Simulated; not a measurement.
# CHGeN+ (doublet): one geometry, many settings

Aim: run CHGeN+ (doublet) at one geometry under a spread of methods and options, and see what each costs and gives.

Method: the settings change from run to run; program: unnamed code, Gaussian basis.

32 further runs of the same task are left out: 2 for a mislabelled method, 16 that didn't finish, 14 set aside as unsound or not needed.

## Step 1: The system

The geometry is a PBE0/def2-TZVP stationary point (not a proven minimum) of the parent state, kept for this charge and spin. No spin-orbit coupling is included. The filled d shell of Ge may be among the frozen orbitals whatever the setting's name suggests; the logs give the count.

4 atoms, charge 1, spin multiplicity 2.

Atoms are counted from 1 here; the program's logs count them from 0.

Bond lengths: Ge1–C2 1.884 Å, Ge1–H4 1.538 Å, C2–N3 1.158 Å. Angles: C2–Ge1–H4 117.5°, Ge1–C2–N3 176.0°.

As a file:

```xyz
4
CHGeN
Ge    0.0000   -0.0359    0.6460
C     0.0000    0.0617   -1.2353
N     0.0000    0.0403   -2.3933
H     0.0000    1.2896    1.4256
```

## Step 2: MP2 on ROHF/cc-pVDZ

Input file in.yaml:

```yaml
crystal:
  periodic: [false, false, false]
  atoms:
    - {symbol: Ge, position_ang: [0.000000, -0.035871, 0.645964]}
    - {symbol: C, position_ang: [0.000000, 0.061740, -1.235333]}
    - {symbol: N, position_ang: [0.000000, 0.040290, -2.393320]}
    - {symbol: H, position_ang: [0.000000, 1.289585, 1.425554]}
basis:
  gaussian: {orbitals: cc-pVDZ, point_charges: [{charge: -0.50, position_ang: [4.435, -0.663, 0.189]}]}
total_charge: 1
magnetization: {spin_polarized: false, initial_magnetization: 1}
correlation: {method: mp2, electrons: valence}
output: {forces: true}
```

Command:

```sh
dft run in.yaml --threads 1 --pin off --events-out ev --progress --plain --max-ram 2393MiB
```

Standard output:

```text
Functional definition: HF
  name "HF"
  cite "Fock, Z. Phys. 61, 126 (1930) doi:10.1007/BF01340294"
  parent pbe
  exchange = exact_x
  correlation = 0
642 factors; integrals over basis functions are off by at most 1.1e-3 eV
mean field evaluation 1: about -58983.5807 eV, gradient 4.9e1 eV
mean field evaluation 2: about -58983.5842 eV, gradient 4.9e1 eV
mean field evaluation 4: about -58991.3218 eV, gradient 1.8e1 eV
mean field evaluation 8: about -58992.3631 eV, gradient 1.6e-1 eV
mean field evaluation 16: about -58989.2296 eV, gradient 3.2e0 eV
mean field -58992.36308603 eV, -2167.9293569517 hartree, gradient 1.7e-6 eV, S^2 0.750000; 0 other end points of the search recorded, 0 dependent functions left out
mean field evaluation 32: about -58992.4373 eV, gradient 2.9e-1 eV
mean field evaluation 64: about -58989.9432 eV, gradient 1.7e0 eV
11 core orbitals not correlated: weight in the atoms' cores, before any rotation towards them, 1.000 or more for the frozen orbitals, at most 0.000 for the correlated occupied ones
reference -58992.36308603 eV, -2167.9293569517 hartree; 12, 11 occupied and 37, 38 virtual orbitals, 642 factors
second order -9.48383745 eV of doubles, -0.03599416 eV of singles
the calculation of the forces begins
Total energy: -59001.88291764 eV, -2168.2792043106 hartree
Atom 0 at     0.000000    -0.035871     0.645964 Å, force     0.365222    -0.039628    -0.252454 eV/Å
Atom 1 at     0.000000     0.061740    -1.235333 Å, force     0.026051     0.024888     4.325040 eV/Å
Atom 2 at     0.000000     0.040290    -2.393320 Å, force    -0.027913    -0.067023    -4.179723 eV/Å
Atom 3 at     0.000000     1.289585     1.425554 Å, force     0.023579     0.019907     0.055045 eV/Å
Dipole moment:     0.072218     0.021161     0.944638 e Å
```

It took 17 s on 1 thread of Intel Xeon at 2.50GHz, shared host.

## Step 3: CCSDT(Q)/B on ROHF/STO-3G

in.yaml, as its differences from that of step 2:

```diff
@@ -8,6 +8,5 @@
 basis:
-  gaussian: {orbitals: cc-pVDZ, point_charges: [{charge: -0.50, position_ang: [4.435, -0.663, 0.189]}]}
+  gaussian: {orbitals: STO-3G}
 total_charge: 1
 magnetization: {spin_polarized: false, initial_magnetization: 1}
-correlation: {method: mp2, electrons: valence}
-output: {forces: true}
+correlation: {method: ccsdt_q_b, electrons: outside_noble_gas, diis_vectors: 2}
```

Launched as before.

Standard output:

```text
Functional definition: HF
  name "HF"
  cite "Fock, Z. Phys. 61, 126 (1930) doi:10.1007/BF01340294"
  parent pbe
  exchange = exact_x
  correlation = 0
413 factors; integrals over basis functions are off by at most 4.4e-8 eV
mean field evaluation 1: about -58312.7029 eV, gradient 3.8e1 eV
mean field evaluation 2: about -58312.7165 eV, gradient 3.8e1 eV
mean field evaluation 4: about -58318.1162 eV, gradient 1.4e1 eV
mean field evaluation 8: about -58318.8724 eV, gradient 6.6e-2 eV
mean field evaluation 16: about -58302.1408 eV, gradient 6.3e1 eV
mean field evaluation 32: about -58316.0796 eV, gradient 3.6e-2 eV
mean field evaluation 64: about -58316.0796 eV, gradient 3.4e-1 eV
mean field evaluation 96: about -58314.5199 eV, gradient 4.7e-1 eV
mean field evaluation 128: about -58314.9788 eV, gradient 1.3e0 eV
mean field -58318.86978317 eV, -2143.1789345819 hartree, gradient 1.1e-6 eV, S^2 0.750000; 1 other end points of the search recorded, 0 dependent functions left out
mean field evaluation 160: about -58314.2681 eV, gradient 7.5e0 eV
determinant -58318.86978317 eV, -2143.1789345819 hartree, with singles and doubles -58323.98421357 eV, -2143.3668864324 hartree
determinant -58316.07839868 eV, -2143.0763530940 hartree, with singles and doubles -58321.62865725 eV, -2143.2803213342 hartree
16 core orbitals not correlated, not the lowest: weight in the atoms' cores, before any rotation towards them, 0.901 or more for the frozen orbitals, at most 0.113 for the correlated occupied ones
reference -58318.86978317 eV, -2143.1789345819 hartree; 7, 6 occupied and 6, 7 virtual orbitals, 413 factors
second order -4.74311496 eV of doubles, -0.00856091 eV of singles
cycle   1  -4.76088278 eV  change   -8.8e-3 eV  update   7.9e-2
cycle   2  -5.04315484 eV  change   -2.8e-1 eV  update   3.8e-2
cycle   3  -5.18773729 eV  change   -1.4e-1 eV  update   2.5e-2
cycle   4  -5.20524677 eV  change   -1.8e-2 eV  update   1.0e-2
cycle   5  -5.22348378 eV  change   -1.8e-2 eV  update   5.6e-3
cycle   6  -5.22252211 eV  change    9.6e-4 eV  update   3.2e-3
cycle   7  -5.22269491 eV  change   -1.7e-4 eV  update   2.1e-3
cycle   8  -5.22176652 eV  change    9.3e-4 eV  update   1.5e-3
cycle   9  -5.22112127 eV  change    6.5e-4 eV  update   9.6e-4
cycle  10  -5.22065571 eV  change    4.7e-4 eV  update   7.5e-4
cycle  11  -5.22027294 eV  change    3.8e-4 eV  update   5.0e-4
cycle  12  -5.22024431 eV  change    2.9e-5 eV  update   3.7e-4
cycle  13  -5.22006216 eV  change    1.8e-4 eV  update   2.4e-4
cycle  14  -5.22004248 eV  change    2.0e-5 eV  update   1.6e-4
cycle  15  -5.21997761 eV  change    6.5e-5 eV  update   1.3e-4
cycle  16  -5.21993883 eV  change    3.9e-5 eV  update   9.7e-5
cycle  17  -5.21993775 eV  change    1.1e-6 eV  update   7.7e-5
cycle  18  -5.21992148 eV  change    1.6e-5 eV  update   5.8e-5
cycle  19  -5.21993067 eV  change   -9.2e-6 eV  update   4.4e-5
cycle  20  -5.21993925 eV  change   -8.6e-6 eV  update   3.3e-5
cycle  21  -5.21993607 eV  change    3.2e-6 eV  update   2.5e-5
cycle  22  -5.21994672 eV  change   -1.1e-5 eV  update   1.8e-5
cycle  23  -5.21994647 eV  change    2.5e-7 eV  update   1.6e-5
cycle  24  -5.21994903 eV  change   -2.6e-6 eV  update   1.3e-5
cycle  25  -5.21995295 eV  change   -3.9e-6 eV  update   8.4e-6
cycle  26  -5.21995206 eV  change    8.9e-7 eV  update   6.9e-6
cycle  27  -5.21995393 eV  change   -1.9e-6 eV  update   4.7e-6
cycle  28  -5.21995496 eV  change   -1.0e-6 eV  update   4.2e-6
cycle  29  -5.21995502 eV  change   -5.9e-8 eV  update   3.1e-6
cycle  30  -5.21995651 eV  change   -1.5e-6 eV  update   2.3e-6
cycle  31  -5.21995640 eV  change    1.1e-7 eV  update   1.9e-6
cycle  32  -5.21995657 eV  change   -1.7e-7 eV  update   1.4e-6
perturbative correction -0.05865663 eV, -0.0021555913 hartree
Total energy: -58324.14839637 eV, -2143.3729200389 hartree
```

Run time: 16 s. Hardware: 1 thread of Intel Xeon at 2.50GHz, shared host.

From the report: correlation -5.2786 eV; T1 0.016; largest double amplitude 0.12.

## Step 4: CCSD on ROHF/cc-pVDZ

in.yaml, as its differences from that of step 3:

```diff
@@ -8,5 +8,6 @@
 basis:
-  gaussian: {orbitals: STO-3G}
+  gaussian: {orbitals: cc-pVDZ}
 total_charge: 1
 magnetization: {spin_polarized: false, initial_magnetization: 1}
-correlation: {method: ccsdt_q_b, electrons: outside_noble_gas, diis_vectors: 2}
+correlation: {method: ccsd, electrons: outside_noble_gas}
+scf: {lower_state_search: off}
```

The command is unchanged.

Standard output:

```text
Functional definition: HF
  name "HF"
  cite "Fock, Z. Phys. 61, 126 (1930) doi:10.1007/BF01340294"
  parent pbe
  exchange = exact_x
  correlation = 0
these checks for a lower state are left out or cut short: stability, starts, cluster_reference, orbital_swaps, neighbouring_geometries, increment
642 factors; integrals over basis functions are off by at most 1.1e-3 eV
mean field evaluation 1: about -58982.0865 eV, gradient 4.8e1 eV
mean field evaluation 2: about -58982.0901 eV, gradient 4.8e1 eV
mean field evaluation 4: about -58989.6692 eV, gradient 1.8e1 eV
mean field evaluation 8: about -58990.7019 eV, gradient 1.7e-1 eV
mean field -58990.70181546 eV, -2167.8683063842 hartree, gradient 2.8e-6 eV, S^2 0.750000; 0 other end points of the search recorded, 0 dependent functions left out
16 core orbitals not correlated: weight in the atoms' cores, before any rotation towards them, 0.999 or more for the frozen orbitals, at most 0.000 for the correlated occupied ones
reference -58990.70181546 eV, -2167.8683063842 hartree; 7, 6 occupied and 37, 38 virtual orbitals, 642 factors
second order -9.02289908 eV of doubles, -0.03214082 eV of singles
cycle   1  -8.97961151 eV  change    7.6e-2 eV  update   9.9e-2
cycle   2  -9.37857991 eV  change   -4.0e-1 eV  update   3.5e-2
cycle   3  -9.49134900 eV  change   -1.1e-1 eV  update   2.0e-2
cycle   4  -9.49774954 eV  change   -6.4e-3 eV  update   7.2e-3
cycle   5  -9.50092117 eV  change   -3.2e-3 eV  update   4.5e-3
cycle   6  -9.50055763 eV  change    3.6e-4 eV  update   1.8e-3
cycle   7  -9.50061918 eV  change   -6.2e-5 eV  update   9.1e-4
cycle   8  -9.50094825 eV  change   -3.3e-4 eV  update   3.6e-4
cycle   9  -9.50084479 eV  change    1.0e-4 eV  update   1.6e-4
cycle  10  -9.50079262 eV  change    5.2e-5 eV  update   7.9e-5
cycle  11  -9.50082440 eV  change   -3.2e-5 eV  update   4.2e-5
cycle  12  -9.50081405 eV  change    1.0e-5 eV  update   1.8e-5
cycle  13  -9.50082975 eV  change   -1.6e-5 eV  update   7.4e-6
cycle  14  -9.50083495 eV  change   -5.2e-6 eV  update   3.4e-6
Total energy: -59000.20265041 eV, -2168.2174556288 hartree
Checks for a lower state left out: stability, starts, cluster_reference, orbital_swaps, neighbouring_geometries, increment
```

It took 4.7 s on 1 thread of Intel Xeon at 2.50GHz, shared host.

From the report: correlation -9.5008 eV; T1 0.023; largest double amplitude 0.08.

## Step 5: CCSD(T)/cc-pVDZ

Input file in.yaml:

```yaml
crystal:
  periodic: [false, false, false]
  atoms:
    - {symbol: Ge, position_ang: [0.000000, -0.035871, 0.645964]}
    - {symbol: C, position_ang: [0.000000, 0.061740, -1.235333]}
    - {symbol: N, position_ang: [0.000000, 0.040290, -2.393320]}
    - {symbol: H, position_ang: [0.000000, 1.289585, 1.425554]}
basis:
  gaussian: {orbitals: cc-pVDZ, point_charges: [{charge: 0.50, position_ang: [3.490, 0.844, 0.214]}]}
total_charge: 1
magnetization: {spin_polarized: true, initial_magnetization: 1}
hamiltonian: {xc: {name: PBE0}}
correlation: {method: ccsd_t, electrons: outside_noble_gas}
scf: {lower_state_search: full}
output: {forces: true}
```

Same command.

Standard output:

```text
Functional definition: PBE0
  name "PBE0"
  cite "Adamo & Barone, J. Chem. Phys. 110, 6158 (1999) doi:10.1063/1.478522"
  cite "Perdew, Burke & Ernzerhof, Phys. Rev. Lett. 77, 3865 (1996) doi:10.1103/PhysRevLett.77.3865"
  parent pbe
  parameter a = 0.25
  parameter kappa = 0.804
  parameter beta = 0.06672455060314922
  exchange = (1 - a)*pbe_x(kappa = kappa, mu = beta*pi^2/3) + a*exact_x
  correlation = pbe_c(beta = beta)
642 factors; integrals over basis functions are off by at most 1.1e-3 eV
mean field evaluation 1: about -59018.1715 eV, gradient 5.3e1 eV
mean field evaluation 2: about -59018.3710 eV, gradient 5.3e1 eV
mean field evaluation 4: about -59036.0283 eV, gradient 9.0e0 eV
mean field evaluation 8: about -59036.9771 eV, gradient 1.5e-1 eV
mean field evaluation 16: about -59036.9970 eV, gradient 2.5e-3 eV
mean field evaluation 32: about -58971.7915 eV, gradient 4.2e1 eV
mean field evaluation 64: about -59036.9970 eV, gradient 4.9e-2 eV
mean field evaluation 96: about -59036.9970 eV, gradient 9.6e-3 eV
mean field evaluation 128: about -59036.9970 eV, gradient 1.1e-3 eV
mean field -59036.99704813 eV, -2169.5696248050 hartree, gradient 6.4e-6 eV, S^2 0.755520; 3 other end points of the search recorded, 0 dependent functions left out
16 core orbitals not correlated: weight in the atoms' cores, before any rotation towards them, 0.999 or more for the frozen orbitals, at most 0.000 for the correlated occupied ones
reference -58988.10946923 eV, -2167.7730394175 hartree; 7, 6 occupied and 37, 38 virtual orbitals, 642 factors
second order -9.58623566 eV of doubles, -0.34038199 eV of singles
cycle   1  -9.29121408 eV  change    6.3e-1 eV  update   1.2e-1
cycle   2  -9.72087210 eV  change   -4.3e-1 eV  update   5.1e-2
cycle   3  -9.84480175 eV  change   -1.2e-1 eV  update   1.6e-2
cycle   4  -9.86213648 eV  change   -1.7e-2 eV  update   8.0e-3
cycle   5  -9.86552016 eV  change   -3.4e-3 eV  update   3.0e-3
cycle   6  -9.86527049 eV  change    2.5e-4 eV  update   1.2e-3
cycle   7  -9.86508974 eV  change    1.8e-4 eV  update   6.6e-4
cycle   8  -9.86532837 eV  change   -2.4e-4 eV  update   2.8e-4
cycle   9  -9.86533188 eV  change   -3.5e-6 eV  update   1.4e-4
cycle  10  -9.86525469 eV  change    7.7e-5 eV  update   5.9e-5
cycle  11  -9.86526741 eV  change   -1.3e-5 eV  update   2.9e-5
cycle  12  -9.86525546 eV  change    1.2e-5 eV  update   1.3e-5
cycle  13  -9.86526334 eV  change   -7.9e-6 eV  update   4.9e-6
cycle  14  -9.86526835 eV  change   -5.0e-6 eV  update   2.0e-6
cycle  15  -9.86526691 eV  change    1.4e-6 eV  update   9.9e-7
perturbative correction -0.49463410 eV, -0.0181774679 hartree
the calculation of the forces begins
Total energy: -58998.46937024 eV, -2168.1537587576 hartree
Atom 0 at     0.000000    -0.035871     0.645964 Å, force    -0.576262    -0.501014     0.049652 eV/Å
Atom 1 at     0.000000     0.061740    -1.235333 Å, force     0.008679     0.068620     3.571689 eV/Å
Atom 2 at     0.000000     0.040290    -2.393320 Å, force     0.020608    -0.059248    -3.744024 eV/Å
Atom 3 at     0.000000     1.289585     1.425554 Å, force    -0.001200     0.353203     0.213424 eV/Å
Dipole moment:    -0.104361     0.019996     0.838450 e Å
```

It took 39 s on 1 thread of Intel Xeon at 2.50GHz, shared host.

From the report: ⟨S²⟩ of the determinant 0.756 (pure doublet: 0.75); correlation -10.3599 eV; T1 0.019; largest double amplitude 0.08. The orbitals are Kohn-Sham ones, so correlation energy and T1 don't compare with those on Hartree-Fock orbitals.

## Step 6: CCSD(T) on ROHF/cc-pVDZ

Input file in.yaml:

```yaml
crystal:
  periodic: [false, false, false]
  atoms:
    - {symbol: Ge, position_ang: [0.000000, -0.035871, 0.645964]}
    - {symbol: C, position_ang: [0.000000, 0.061740, -1.235333]}
    - {symbol: N, position_ang: [0.000000, 0.040290, -2.393320]}
    - {symbol: H, position_ang: [0.000000, 1.289585, 1.425554]}
basis:
  gaussian: {orbitals: cc-pVDZ}
total_charge: 1
magnetization: {spin_polarized: false, initial_magnetization: 1}
hamiltonian: {pseudopotentials: {relativity: scalar}}
correlation: {method: ccsd_t, electrons: outside_noble_gas}
scf: {omitted_lower_state_checks: [cluster_reference]}
```

The command is unchanged.

Standard output:

```text
Functional definition: HF
  name "HF"
  cite "Fock, Z. Phys. 61, 126 (1930) doi:10.1007/BF01340294"
  parent pbe
  exchange = exact_x
  correlation = 0
these checks for a lower state are left out or cut short: cluster_reference
642 factors; integrals over basis functions are off by at most 1.1e-3 eV
mean field evaluation 1: about -59448.9817 eV, gradient 4.8e1 eV
mean field evaluation 2: about -59448.9854 eV, gradient 4.8e1 eV
mean field evaluation 4: about -59456.4988 eV, gradient 1.8e1 eV
mean field evaluation 8: about -59457.5371 eV, gradient 1.7e-1 eV
mean field evaluation 16: about -59456.0493 eV, gradient 1.5e1 eV
mean field evaluation 32: about -59454.7363 eV, gradient 1.3e0 eV
mean field -59457.53704903 eV, -2185.0241847856 hartree, gradient 2.8e-6 eV, S^2 0.750000; 4 other end points of the search recorded, 0 dependent functions left out
16 core orbitals not correlated: weight in the atoms' cores, before any rotation towards them, 0.999 or more for the frozen orbitals, at most 0.000 for the correlated occupied ones
reference -59457.53704903 eV, -2185.0241847856 hartree; 7, 6 occupied and 37, 38 virtual orbitals, 642 factors
second order -9.03699720 eV of doubles, -0.03417926 eV of singles
cycle   1  -8.99378889 eV  change    7.8e-2 eV  update   9.9e-2
cycle   2  -9.39446811 eV  change   -4.0e-1 eV  update   3.5e-2
cycle   3  -9.50837608 eV  change   -1.1e-1 eV  update   2.0e-2
cycle   4  -9.51501848 eV  change   -6.6e-3 eV  update   7.3e-3
cycle   5  -9.51828666 eV  change   -3.3e-3 eV  update   4.6e-3
cycle   6  -9.51794659 eV  change    3.4e-4 eV  update   1.8e-3
cycle   7  -9.51799769 eV  change   -5.1e-5 eV  update   9.4e-4
cycle   8  -9.51833874 eV  change   -3.4e-4 eV  update   3.8e-4
cycle   9  -9.51823405 eV  change    1.0e-4 eV  update   1.7e-4
cycle  10  -9.51817975 eV  change    5.4e-5 eV  update   8.3e-5
cycle  11  -9.51821377 eV  change   -3.4e-5 eV  update   4.4e-5
cycle  12  -9.51820348 eV  change    1.0e-5 eV  update   1.9e-5
cycle  13  -9.51821984 eV  change   -1.6e-5 eV  update   7.8e-6
cycle  14  -9.51822541 eV  change   -5.6e-6 eV  update   3.6e-6
perturbative correction -0.44561259 eV, -0.0163759606 hartree
Total energy: -59467.50088703 eV, -2185.3903490785 hartree
Relativity: scalar
Checks for a lower state left out: cluster_reference
```

Wall time 16 s (1 thread of Intel Xeon at 2.50GHz, shared host).

From the report: correlation -9.9638 eV; T1 0.023; largest double amplitude 0.08.

## Step 7: CCSD(T) on ROHF/cc-pVDZ

in.yaml, as its differences from that of step 6:

```diff
@@ -13,2 +13 @@
 correlation: {method: ccsd_t, electrons: outside_noble_gas}
-scf: {omitted_lower_state_checks: [cluster_reference]}
```

Same command.

Standard output:

```text
Functional definition: HF
  name "HF"
  cite "Fock, Z. Phys. 61, 126 (1930) doi:10.1007/BF01340294"
  parent pbe
  exchange = exact_x
  correlation = 0
642 factors; integrals over basis functions are off by at most 1.1e-3 eV
mean field evaluation 1: about -59448.9817 eV, gradient 4.8e1 eV
mean field evaluation 2: about -59448.9854 eV, gradient 4.8e1 eV
mean field evaluation 4: about -59456.4988 eV, gradient 1.8e1 eV
mean field evaluation 8: about -59457.5371 eV, gradient 1.7e-1 eV
mean field evaluation 16: about -59456.4952 eV, gradient 1.8e1 eV
mean field evaluation 32: about -59454.6114 eV, gradient 3.9e-1 eV
mean field evaluation 64: about -59454.0710 eV, gradient 5.5e0 eV
mean field evaluation 96: about -59454.7916 eV, gradient 5.5e-1 eV
mean field evaluation 128: about -59454.6656 eV, gradient 2.7e0 eV
mean field evaluation 160: about -59454.0799 eV, gradient 3.3e0 eV
mean field evaluation 192: about -59449.4893 eV, gradient 2.3e-3 eV
mean field evaluation 224: about -59454.8015 eV, gradient 3.0e-1 eV
mean field evaluation 256: about -59446.9943 eV, gradient 6.5e0 eV
mean field evaluation 288: about -59449.1985 eV, gradient 2.4e0 eV
mean field -59457.53704903 eV, -2185.0241847856 hartree, gradient 2.8e-6 eV, S^2 0.750000; 6 other end points of the search recorded, 0 dependent functions left out
mean field evaluation 320: about -59457.6221 eV, gradient 9.8e-2 eV
mean field evaluation 352: about -59457.6269 eV, gradient 3.6e-1 eV
determinant -59457.53704903 eV, -2185.0241847856 hartree, with singles and doubles -59467.05533566 eV, -2185.3739753675 hartree
determinant -59454.79801521 eV, -2184.9235271495 hartree, with singles and doubles -59464.72528372 eV, -2185.2883475382 hartree
determinant -59454.61218557 eV, -2184.9166980360 hartree, with singles and doubles -59463.49375170 eV, -2185.2430895711 hartree
determinant -59454.08962737 eV, -2184.8974943764 hartree, with singles and doubles -59464.41909602 eV, -2185.2770953479 hartree
16 core orbitals not correlated: weight in the atoms' cores, before any rotation towards them, 0.999 or more for the frozen orbitals, at most 0.000 for the correlated occupied ones
reference -59457.53704903 eV, -2185.0241847856 hartree; 7, 6 occupied and 37, 38 virtual orbitals, 642 factors
second order -9.03699720 eV of doubles, -0.03417926 eV of singles
cycle   1  -9.51771845 eV  change    5.7e-4 eV  update   1.8e-3
cycle   2  -9.51799142 eV  change   -2.7e-4 eV  update   1.3e-3
cycle   3  -9.51739637 eV  change    6.0e-4 eV  update   6.7e-4
cycle   4  -9.51780702 eV  change   -4.1e-4 eV  update   2.2e-4
cycle   5  -9.51816839 eV  change   -3.6e-4 eV  update   9.5e-5
cycle   6  -9.51828450 eV  change   -1.2e-4 eV  update   4.4e-5
cycle   7  -9.51825933 eV  change    2.5e-5 eV  update   2.2e-5
cycle   8  -9.51822854 eV  change    3.1e-5 eV  update   1.0e-5
cycle   9  -9.51822387 eV  change    4.7e-6 eV  update   3.9e-6
perturbative correction -0.44561312 eV, -0.0163759799 hartree
Total energy: -59467.50088601 eV, -2185.3903490411 hartree
Relativity: scalar
```

Run time: 37 s. Hardware: 1 thread of Intel Xeon at 2.50GHz, shared host.

From the report: correlation -9.9638 eV; T1 0.023; largest double amplitude 0.08.

[end of part 1 of 2]
